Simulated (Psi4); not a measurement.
**C2H5Br (SMILES CCBr): BHLYP/6-31G(d) (spherical functions)**

Aim: the vertical ionisation energy of C2H5Br at BHLYP/6-31G* (spherical functions), from 2 runs. 

The results are computed with Psi4 1.11.

1 further run of the same task is left out (set aside as unsound or not needed).

**Measured values to compare with.**

NIST CCCBDB quotes, for the gas: dipole moment 2.03 D.

The results are compared with them further down.

## Step 1: The structure to begin with

The species is C2H5Br (8 atoms), meant as a singlet with charge 0. As SMILES, `CCBr`. Geometry: relaxed at PBE0-D4/def2-TZVP.

Bond lengths: C1–C2 1.506 Å, C2–Br3 1.950 Å, C1–H4 1.095 Å, C1–H5 1.091 Å, C1–H6 1.091 Å, C2–H7 1.088 Å, C2–H8 1.088 Å. Some angles: C1–C2–Br3 111.6°, C1–C2–H7 112.5°, C1–C2–H8 112.5°, Br3–C2–H7 105.3°, Br3–C2–H8 105.3°, C2–C1–H4 109.4°, C2–C1–H5 111.3°, C2–C1–H6 111.3°, H7–C2–H8 109.2°, H4–C1–H5 108.3°.

## Step 2: The energy at BHLYP/6-31G(d) (spherical functions)

Contents of job.inp:

```
memory 1600 mb

molecule molecule1 {
  0 1
  C     -0.429100     0.590100    -0.328800
  C      0.243000    -0.639200     0.222500
  Br     1.994500    -0.223400     0.972400
  H     -1.406200     0.316400    -0.739300
  H      0.162900     1.040400    -1.126700
  H     -0.582800     1.339300     0.449000
  H      0.428800    -1.390300    -0.542500
  H     -0.318900    -1.090600     1.037600
  symmetry c1
  no_reorient
  no_com
}

set basis 6-31G*
set puream true
set e_convergence 1e-09
set d_convergence 1e-08
set scf_type pk
set dft_radial_points 99
set dft_spherical_points 590

energy("bhhlyp")
print_variables()
```

The run is started by

```
$ psi4 -i job.inp -o job.out -n 1
```

job.out, cut to the lines that bear on the results:

```text
[...]
  Running in c1 symmetry.
[...]
  Nuclear repulsion =  164.590838582925386
[...]
  Multiplicity = 1
[...]
  Nalpha       = 26
  Nbeta        = 26
[...]
    Number of basis functions: 70
[...]
   @RKS iter   1: -2652.69954625723858   -1.70597e+00   1.93274e-02 ADIIS/DIIS
[...]
   @RKS iter  11: -2653.00722203599116   -3.63798e-12   3.57898e-09 DIIS
[...]
    Orbital Energies [Eh]
    ---------------------
    Doubly Occupied:
       1A   -485.556137     2A    -63.518498     3A    -57.162470
       4A    -57.159707     5A    -57.159699     6A    -10.647127
       7A    -10.592996     8A     -9.134031     9A     -6.881525
      10A     -6.870585    11A     -6.870517    12A     -2.834690
      13A     -2.831092    14A     -2.831037    15A     -2.821394
      16A     -2.821393    17A     -0.931335    18A     -0.830834
      19A     -0.710870    20A     -0.549849    21A     -0.513317
      22A     -0.472409    23A     -0.440855    24A     -0.408078
      25A     -0.327926    26A     -0.326935
[...]
  @RKS Final Energy: -2653.00722203599116
   => Energetics <=
    Nuclear Repulsion Energy =            164.5908385829253859
    One-Electron Energy =               -4015.2185093994503404
    Two-Electron Energy =                1250.7541115173853541
    DFT Exchange-Correlation Energy =     -53.1336627368512353
    Empirical Dispersion Energy =           0.0000000000000000
    VV10 Nonlocal Energy =                  0.0000000000000000
    Total Energy =                      -2653.0072220359911626
[...]
 Multipole Moments:
 ------------------------------------------------------------------------------------
     Multipole            Electronic (a.u.)      Nuclear  (a.u.)        Total (a.u.)
 ------------------------------------------------------------------------------------
 L = 1.  Multiply by 2.5417464519 to convert [e a0] to [Debye]
 Dipole X            :       -127.3868727          126.5638403           -0.8230323
 Dipole Y            :         14.8033546          -14.9258128           -0.1224582
 Dipole Z            :        -61.7337695           61.3675331           -0.3662364
 Magnitude           :                                                    0.9091245
[...]
```

It took 9.9 s on 1 thread of Intel Xeon Platinum 8488C (Sapphire Rapids), shared host; peak memory 0.98 GiB.

## Step 3: The doublet cation: energy and forces at UBHLYP/6-31G(d) (spherical functions)

Contents of c2h5br.dat:

```
memory 1.6 GB

molecule {
  1 2
  C     -0.81088148     1.11512739    -0.62134195
  C      0.45920345    -1.20791294     0.42046406
  Br     3.76905876    -0.42216482     1.83756968
  H     -2.65733288     0.59790935    -1.39707452
  H      0.30783639     1.96607106    -2.12915442
  H     -1.10133239     2.53091020     0.84848703
  H      0.81031456    -2.62728623    -1.02517642
  H     -0.60263366    -2.06093531     1.96077983
  units au
  symmetry c1
  no_reorient
  no_com
}

set {
  basis 6-31G*
  reference uks
  puream true
  e_convergence 1e-09
  d_convergence 1e-08
  scf_type pk
  dft_radial_points 99
  dft_spherical_points 590
  maxiter 200
}

e_tot, wfn = gradient("bhhlyp", return_wfn=True)
oeprop(wfn, "MULLIKEN_CHARGES", "DIPOLE", "QUADRUPOLE")
```

The run is started by

```
$ psi4 -n 1 c2h5br.dat c2h5br.out
```

c2h5br.out, cut to the lines that bear on the results:

```text
[...]
  Running in c1 symmetry.
[...]
  Nuclear repulsion =  164.590838577800611
[...]
  Multiplicity = 2
[...]
  Nalpha       = 26
  Nbeta        = 25
[...]
    Number of basis functions: 70
[...]
   @UKS iter   1: -2652.39428458290467   -1.40071e+00   1.81732e-02 DIIS/ADIIS
[...]
   @UKS iter  20: -2652.62828707406061   -4.37922e-10   8.73553e-09 DIIS
[...]
   @S^2 Observed:                7.535823285E-01
[...]
  @UKS Final Energy: -2652.62828707406061
   => Energetics <=
    Nuclear Repulsion Energy =            164.5908385778006107
    One-Electron Energy =               -3999.6752404602875686
    Two-Electron Energy =                1235.4186764897890498
    DFT Exchange-Correlation Energy =     -52.9625616813625868
    Empirical Dispersion Energy =           0.0000000000000000
    VV10 Nonlocal Energy =                  0.0000000000000000
    Total Energy =                      -2652.6282870740606086
[...]
  -Total Gradient:
     Atom            X                  Y                   Z
    ------   -----------------  -----------------  -----------------
       1       -0.003389633371    -0.011008224690     0.000484842428
       2        0.022883176302    -0.005711561962     0.011872563771
       3       -0.007678938071     0.002613919144    -0.004120139130
       4       -0.004992634958     0.001833576579    -0.002712685475
       5        0.003923140802     0.001640348606    -0.001471781766
       6        0.001658586463     0.002552319250     0.003323878282
       7       -0.006304552304     0.004081715072    -0.003479126978
       8       -0.006097873645     0.003997626135    -0.003896896208
[...]
  Mulliken Charges: (a.u.)
   Center  Symbol    Alpha    Beta     Spin     Total
       1     C     3.25681  3.25818 -0.00137 -0.51499
       2     C     3.20888  3.23540 -0.02651 -0.44428
       3    BR    17.66526 16.70299  0.96228  0.63175
       4     H     0.37049  0.37261 -0.00212  0.25690
       5     H     0.38661  0.38440  0.00222  0.22899
       6     H     0.38663  0.38441  0.00223  0.22896
       7     H     0.36268  0.33097  0.03170  0.30635
       8     H     0.36263  0.33105  0.03158  0.30632
   Total alpha = 26.00000, Total beta = 25.00000, Total charge =  1.00000
[...]
```

It took 28 s on 1 thread of Intel Xeon Platinum 8488C (Sapphire Rapids), shared host; peak memory 0.98 GiB.

## Step 4: Summary of results

Level: BHLYP/6-31G* (spherical functions).

| quantity | value |
| --- | --- |
| singlet C2H5Br: total energy | -2653.00722 Eh |
| singlet C2H5Br: dipole moment | 2.31 D |
| singlet C2H5Br: HOMO energy | -8.90 eV |
| singlet C2H5Br: LUMO energy | 1.49 eV |
| singlet C2H5Br: HOMO–LUMO gap | 10.38 eV |
| doublet cation: total energy | -2652.62829 Eh |
| doublet cation: HOMO energy (highest over α and β) | -16.60 eV |
| doublet cation: LUMO energy (lowest over α and β) | -11.75 eV |
| doublet cation: ⟨S²⟩ | 0.754 |
| doublet cation: largest force on an atom | 1.358 eV/Å |
| vertical ionisation energy (to the doublet cation) | 10.311 eV |

What this shows: Removing an electron at fixed nuclei costs 10.31 eV (238 kcal/mol). The negative HOMO energy of the first species, 8.90 eV, lies 1.41 eV below that difference. At BHLYP/6-31G*: Experiment gives 2.03 D for the dipole moment (NIST CCCBDB), so the computed value is 0.28 D (14 %) too high.
